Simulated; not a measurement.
**C₂H₆O₃W: one molecule under many settings**

Aim: run C₂H₆O₃W under a spread of inputs, and see what each costs and gives.

Program: an electronic-structure code, Gaussian basis. Level of theory: the settings change from run to run. These are calculated values, not measurements.

## (1) The relaxed structure

An earlier PBE0-D4 in a triple-zeta def2 set relaxation fixed the geometry. W takes a core potential in def2 sets; no spin-orbit term is included.

SMILES `C[O][W]([CH3])(=[O])=[O]`, 12 atoms, charge 0, spin multiplicity 1.

Atoms are counted from 1 here; the program's logs count them from 0.

Bond lengths: C1–O2 1.405 Å, C1–H7 1.093 Å, C1–H8 1.092 Å, C1–H9 1.092 Å, O2–W3 1.856 Å, W3–C4 2.113 Å, W3–O5 1.708 Å, W3–O6 1.706 Å, C4–H10 1.092 Å, C4–H11 1.094 Å, C4–H12 1.094 Å. Angles: O2–C1–H7 110.9°, O2–C1–H8 108.5°, O2–C1–H9 109.7°, H7–C1–H8 109.3°, H7–C1–H9 109.5°, H8–C1–H9 108.9°, C1–O2–W3 145.4°, O2–W3–C4 108.8°, O2–W3–O5 113.0°, O2–W3–O6 113.6°, C4–W3–O5 105.6°, C4–W3–O6 105.7°, O5–W3–O6 109.5°, W3–C4–H10 110.3°, W3–C4–H11 110.0°, W3–C4–H12 109.8°, H10–C4–H11 108.6°, H10–C4–H12 108.6° and more.

## (2) PBE-QIDH/def2-mTZVP

Options: atoms shaken by 0.15 Å, density fitting with def2-universal-jkfit, a grid of angular degree 23, relativity set to scalar, the search for lower states set to full.

in.yaml

```yaml
crystal:
  periodic: [false, false, false]
  atoms:
    - {symbol: C, position_ang: [-0.600732, -0.665452, 2.225701]}
    - {symbol: O, position_ang: [-0.162265, -0.294216, 1.020899]}
    - {symbol: W, position_ang: [0.367297, 0.946918, -0.405996]}
    - {symbol: C, position_ang: [0.916832, -0.293282, -1.864460]}
    - {symbol: O, position_ang: [1.205053, 2.219892, -0.128330]}
    - {symbol: O, position_ang: [-1.274989, 1.729966, -0.892888]}
    - {symbol: H, position_ang: [-1.750340, -0.554125, 2.096140]}
    - {symbol: H, position_ang: [-0.533760, -1.789342, 2.107514]}
    - {symbol: H, position_ang: [-0.465931, -0.191080, 2.793514]}
    - {symbol: H, position_ang: [0.582049, 0.688055, -2.984223]}
    - {symbol: H, position_ang: [0.185665, -0.934089, -2.400646]}
    - {symbol: H, position_ang: [1.719786, -0.722360, -2.120356]}
basis:
  gaussian: {orbitals: def2-mTZVP, fitting: {mean_field: def2-universal-jkfit}, final_grid: {core_spheres: 8, valence_spheres: 7, degree: 23}}
hamiltonian: {xc: {name: PBE-QIDH}, pseudopotentials: {relativity: scalar}}
scf: {lower_state_search: full}
output: {forces: true}
```

On the command line:

```sh
$ dft run in.yaml --threads 4 --pin off --events-out ev --progress --plain --max-ram 11315MiB
```

What it wrote, shortened:

```text
Functional definition: PBE-QIDH
  name "PBE-QIDH"
  cite "Brémond, Sancho-García, Pérez-Jiménez & Adamo, J. Chem. Phys. 141, 031101 (2014) doi:10.1063/1.4890314"
  cite "Perdew, Burke & Ernzerhof, Phys. Rev. Lett. 77, 3865 (1996) doi:10.1103/PhysRevLett.77.3865"
[...]
716 factors; integrals over basis functions are off by at most 8.8e-1 eV
[...]
mean field -10110.13516215 eV, -371.5406143133 hartree, gradient 5.5e-6 eV, S^2 0.000000; 3 other end points of the search recorded, 0 dependent functions left out
5 core orbitals not correlated: weight in the atoms' cores, before any rotation towards them, 1.000 or more for the frozen orbitals, at most 0.000 for the correlated occupied ones
reference -10110.13517526 eV, -371.5406147949 hartree; 23, 23 occupied and 136, 136 virtual orbitals, 716 factors
second order -40.66863008 eV of doubles, -0.00000000 eV of singles
[...]
Total energy: -10123.69138528 eV, -372.0387963247 hartree
Relativity: scalar
Atom 0 at    -0.600732    -0.665452     2.225701 Å, force   -11.492222   -22.689789   -26.022457 eV/Å
Atom 1 at    -0.162265    -0.294216     1.020899 Å, force     3.179253     3.255127    -4.350566 eV/Å
Atom 2 at     0.367297     0.946918    -0.405996 Å, force   -15.528089    -8.696033     0.131949 eV/Å
Atom 3 at     0.916832    -0.293282    -1.864460 Å, force    -6.716286     3.764709    -4.812676 eV/Å
Atom 4 at     1.205053     2.219892    -0.128330 Å, force     8.426954    10.312820     2.382405 eV/Å
Atom 5 at    -1.274989     1.729966    -0.892888 Å, force     4.563973    -2.475702     0.936138 eV/Å
Atom 6 at    -1.750340    -0.554125     2.096140 Å, force     1.198916    -0.280361     0.642697 eV/Å
Atom 7 at    -0.533760    -1.789342     2.107514 Å, force     0.557026     1.239051     2.066944 eV/Å
Atom 8 at    -0.465931    -0.191080     2.793514 Å, force     7.736023    20.127350    26.249521 eV/Å
Atom 9 at     0.582049     0.688055    -2.984223 Å, force     1.540115    -2.135592     3.045159 eV/Å
Atom 10 at     0.185665    -0.934089    -2.400646 Å, force    -0.431647     0.075262     1.432617 eV/Å
Atom 11 at     1.719786    -0.722360    -2.120356 Å, force     6.965985    -2.496843    -1.701730 eV/Å
Dipole moment:     0.425847    -0.639561     0.172542 e Å
```

Run time: 3.2 s. Hardware: 4 threads of AMD EPYC 9R45, shared host.

Largest force 36.388 eV/Å, dipole 3.78 D.

## (3) wB97X-V/def2-TZVPD

Options: high accuracy.

in.yaml

```yaml
crystal:
  periodic: [false, false, false]
  atoms:
    - {symbol: C, position_ang: [-0.648703, -0.711836, 2.181751]}
    - {symbol: O, position_ang: [0.073254, -0.307688, 1.046003]}
    - {symbol: W, position_ang: [0.155817, 0.898784, -0.361834]}
    - {symbol: C, position_ang: [0.648275, -0.148882, -2.129711]}
    - {symbol: O, position_ang: [1.382429, 2.070596, -0.166336]}
    - {symbol: O, position_ang: [-1.328521, 1.675721, -0.682335]}
    - {symbol: H, position_ang: [-1.709896, -0.473667, 2.074364]}
    - {symbol: H, position_ang: [-0.531785, -1.790875, 2.301294]}
    - {symbol: H, position_ang: [-0.250505, -0.211600, 3.067589]}
    - {symbol: H, position_ang: [0.713017, 0.540888, -2.974110]}
    - {symbol: H, position_ang: [-0.119076, -0.896989, -2.347496]}
    - {symbol: H, position_ang: [1.615695, -0.644444, -2.009179]}
basis:
  gaussian: {orbitals: def2-TZVPD}
hamiltonian: {xc: {name: wB97X-V}}
accuracy: high
```

The command is unchanged.

What it wrote, shortened:

```text
Functional definition: wB97X-V
  name "wB97X-V"
  cite "Mardirossian & Head-Gordon, Phys. Chem. Chem. Phys. 16, 9904 (2014) doi:10.1039/C3CP54374A"
  cite "Becke, J. Chem. Phys. 107, 8554 (1997) doi:10.1063/1.475007"
  cite "Vydrov & Van Voorhis, J. Chem. Phys. 133, 244103 (2010) doi:10.1063/1.3521275"
[...]
      + integral(e_c_pw_opposite_spin*poly(b97_u_opposite, cos0, cos1)) + vv10(b, c)
4855 factors; integrals over basis functions are off by at most 3.0e-8 eV
738 factors; integrals over basis functions are off by at most 7.7e-9 eV
[...]
mean field -10142.59917563 eV, -372.7336448039 hartree, gradient 3.5e-8 eV, S^2 0.000000; 0 other end points of the search recorded, 0 dependent functions left out
reference -10142.59917531 eV, -372.7336447920 hartree; 28, 28 occupied and 263, 263 virtual orbitals, 4855 factors
Total energy: -10142.59917531 eV, -372.7336447920 hartree
```

Wall time 29 s (4 threads of AMD EPYC 9R45, shared host); peak memory 3.4 GiB.

## (4) wB97M-V/def2-SVPD

Options: atoms shaken by 0.08 Å, density fitting with def2-universal-jkfit, high accuracy.

in.yaml

```yaml
crystal:
  periodic: [false, false, false]
  atoms:
    - {symbol: C, position_ang: [-0.666263, -0.885102, 2.152301]}
    - {symbol: O, position_ang: [0.122844, -0.296805, 1.203824]}
    - {symbol: W, position_ang: [0.186087, 0.952823, -0.279099]}
    - {symbol: C, position_ang: [0.680412, -0.012980, -2.086947]}
    - {symbol: O, position_ang: [1.476175, 2.095600, -0.115403]}
    - {symbol: O, position_ang: [-1.298902, 1.824242, -0.727278]}
    - {symbol: H, position_ang: [-1.663711, -0.340779, 2.046432]}
    - {symbol: H, position_ang: [-0.546131, -1.647272, 2.203819]}
    - {symbol: H, position_ang: [-0.202898, -0.233443, 3.096984]}
    - {symbol: H, position_ang: [0.697020, 0.564058, -2.997312]}
    - {symbol: H, position_ang: [-0.168729, -0.955829, -2.311804]}
    - {symbol: H, position_ang: [1.489138, -0.641365, -1.995380]}
basis:
  gaussian: {orbitals: def2-SVPD, fitting: {mean_field: def2-universal-jkfit}}
hamiltonian: {xc: {name: wB97M-V}}
accuracy: high
output: {forces: true}
```

Same command.

What it wrote, shortened:

```text
Functional definition: wB97M-V
  name "wB97M-V"
  cite "Mardirossian & Head-Gordon, J. Chem. Phys. 144, 214110 (2016) doi:10.1063/1.4952647"
  cite "Becke, J. Chem. Phys. 107, 8554 (1997) doi:10.1063/1.475007"
  cite "Vydrov & Van Voorhis, J. Chem. Phys. 133, 244103 (2010) doi:10.1063/1.3521275"
  # Of w^i u^j: cxij and so on, Table III.
[...]
  gx(w, u) = 1 - cx + cx01*u + cx10*w
  gss(w, u) = css00 + css04*u^4 + css10*w + css20*w^2 + css43*w^4*u^3
  gos(w, u) = cos00 + cos10*w + (cos20 + cos21*u)*w^2 + (cos60 + cos61*u)*w^6
[...]
      + integral(e_c_pw_mod_opposite_spin*gos(b97_w_opposite, b97_u_opposite)) + vv10(b, c)
716 factors; integrals over basis functions are off by at most 3.4e-1 eV
716 factors; integrals over basis functions are off by at most 7.6e-6 eV
[...]
Atom 2 at     0.186087     0.952823    -0.279099 Å, force    -1.693431     1.881193     0.083173 eV/Å
Atom 3 at     0.680412    -0.012980    -2.086947 Å, force    -4.674833    -2.234260    -0.249367 eV/Å
Atom 4 at     1.476175     2.095600    -0.115403 Å, force    -1.262748    -1.137068    -0.033712 eV/Å
Atom 5 at    -1.298902     1.824242    -0.727278 Å, force     2.955428    -1.858708     1.151394 eV/Å
Atom 6 at    -1.663711    -0.340779     2.046432 Å, force     0.480750    -1.955653     0.340895 eV/Å
Atom 7 at    -0.546131    -1.647272     2.203819 Å, force     3.850227   -30.051543     2.104001 eV/Å
Atom 8 at    -0.202898    -0.233443     3.096984 Å, force    -1.513449    -2.498902    -1.184037 eV/Å
Atom 9 at     0.697020     0.564058    -2.997312 Å, force     0.107905     0.493263    -0.368454 eV/Å
Atom 10 at    -0.168729    -0.955829    -2.311804 Å, force     1.780043     2.845187     0.726995 eV/Å
Atom 11 at     1.489138    -0.641365    -1.995380 Å, force     2.819848    -1.229420     0.277259 eV/Å
Dipole moment:    -0.056490    -0.879523     0.176789 e Å
```

Wall time 22 s (4 threads of AMD EPYC 9R45, shared host); peak memory 1.1 GiB.

Largest force 34.661 eV/Å, dipole 4.32 D.

## (5) CCSD/def2-SVP

Options: unrestricted orbitals.

in.yaml

```yaml
crystal:
  periodic: [false, false, false]
  atoms:
    - {symbol: C, position_ang: [-0.648703, -0.711836, 2.181751]}
    - {symbol: O, position_ang: [0.073254, -0.307688, 1.046003]}
    - {symbol: W, position_ang: [0.155817, 0.898784, -0.361834]}
    - {symbol: C, position_ang: [0.648275, -0.148882, -2.129711]}
    - {symbol: O, position_ang: [1.382429, 2.070596, -0.166336]}
    - {symbol: O, position_ang: [-1.328521, 1.675721, -0.682335]}
    - {symbol: H, position_ang: [-1.709896, -0.473667, 2.074364]}
    - {symbol: H, position_ang: [-0.531785, -1.790875, 2.301294]}
    - {symbol: H, position_ang: [-0.250505, -0.211600, 3.067589]}
    - {symbol: H, position_ang: [0.713017, 0.540888, -2.974110]}
    - {symbol: H, position_ang: [-0.119076, -0.896989, -2.347496]}
    - {symbol: H, position_ang: [1.615695, -0.644444, -2.009179]}
basis:
  gaussian: {orbitals: def2-SVP}
magnetization: {spin_polarized: true, initial_magnetization: 0}
hamiltonian: {xc: {name: HF}}
correlation: {method: ccsd}
```

The command is unchanged.

What it wrote, shortened:

```text
Functional definition: HF
  name "HF"
  cite "Fock, Z. Phys. 61, 126 (1930) doi:10.1007/BF01340294"
  parent pbe
[...]
1301 factors; integrals over basis functions are off by at most 1.5e-3 eV
[...]
mean field -10069.27510920 eV, -370.0390350632 hartree, gradient 1.8e-6 eV, S^2 0.000000; 3 other end points of the search recorded, 0 dependent functions left out
determinant -10069.27510920 eV, -370.0390350632 hartree, with singles and doubles -10102.41909720 eV, -371.2570541563 hartree
determinant -10065.85598567 eV, -369.9133845910 hartree, with singles and doubles -10097.39213235 eV, -371.0723166057 hartree
5 core orbitals not correlated: weight in the atoms' cores, before any rotation towards them, 1.000 or more for the frozen orbitals, at most 0.000 for the correlated occupied ones
reference -10069.27510920 eV, -370.0390350632 hartree; 23, 23 occupied and 104, 104 virtual orbitals, 1301 factors
second order -33.94074031 eV of doubles, -0.00000000 eV of singles
cycle   1  -33.14418162 eV  change   -1.9e-4 eV  update   1.9e-3
[...]
cycle   7  -33.14247052 eV  change    4.7e-5 eV  update   2.0e-5
Total energy: -10102.41757972 eV, -371.2569983900 hartree
```

It took 31 s on 4 threads of AMD EPYC 9R45, shared host; peak memory 2.9 GiB.

⟨S²⟩ 0.000, T1 0.021.

(Continued in part 2 of 2.)
